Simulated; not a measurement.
## CuNiPd under changes of volume

One of the cells (12.968 Å³/atom); the others are scaled copies at fixed shape and fractional positions:

```
CELL_PARAMETERS angstrom
2.65919 0.00000 0.00000
-1.32959 2.30292 0.00000
0.00000 0.00000 6.35282
ATOMIC_POSITIONS crystal
Pd 0.33333 0.66667 0.66499
Cu 0.00000 0.00000 0.01273
Ni 0.66667 0.33333 0.32227
```

The cell comes from a database or a generator and needn't be the stable form of this composition.

| Property | Result |
| --- | --- |
| Program | unnamed code |
| Functional | LDA |
| Potentials or basis | built-in PAW |
| Cutoff | 420 eV (not typed: the program's choice for these potentials) |
| k mesh | 11 × 11 × 4 |
| Occupations | fermi-dirac, width 0.05 eV |
| Spin | collinear spin, ferromagnetic start |
| Starting moments | [0.0, 0.6, 1.0] μB |

```csv
volume (Å³/atom),energy over the lowest point (meV/atom),pressure (GPa),moment (μB per cell),largest force (eV/Å)
12.190,0.00,-5.3,0.59,0.144
12.449,11.89,-9.1,0.60,0.148
12.709,29.55,-12.4,0.60,0.150
12.968,52.25,-15.3,0.61,0.152
13.227,79.33,-17.9,0.62,0.153
13.487,?,?,?,?
13.746,144.41,-21.9,0.64,0.152
```

Q: What does the run at 13.487 Å³/atom give?

A: Energy over the lowest point 110.22 meV/atom; pressure -20.0 GPa; moment 0.63 μB per cell; largest force 0.153 eV/Å.

Worked out: A Birch-Murnaghan fit of order 3 (a polynomial in V^(-2/3)) to the other rows has its minimum at 11.88 Å³/atom, just outside them, with B0 = V·E''(V) = 222 GPa and B' = 5.3 at fixed shape and positions, which overstates the stiffness. It gives 110.28 meV/atom at 13.487 Å³/atom, against the run's 110.22, and -dE/dV = -20.1 GPa, against -20.0. A straight line through the other rows of the moment, of slope 0.0314 μB per Å³/atom, gives 0.63 μB, against the run's 0.63.

Energies are extrapolated to zero smearing.

Caveats: the PAW data sets come from PBE, with cores solved anew for the run's functional, which leaves a small shift of forces and pressure.

Timing: 7 timed runs behind this (LDA single point; inputs of 3 atoms) needed 9.5 to 12 s of wall time each (median 10 s), on 2 threads of Intel Xeon Platinum 8375C (Ice Lake). Launch command: `dft run input.yaml --threads 2 --pin off --max-ram 5632MiB --backend cpu --events-out ev --progress --plain --runs-dir out`. The hosts were shared with other jobs. The program was a development build.
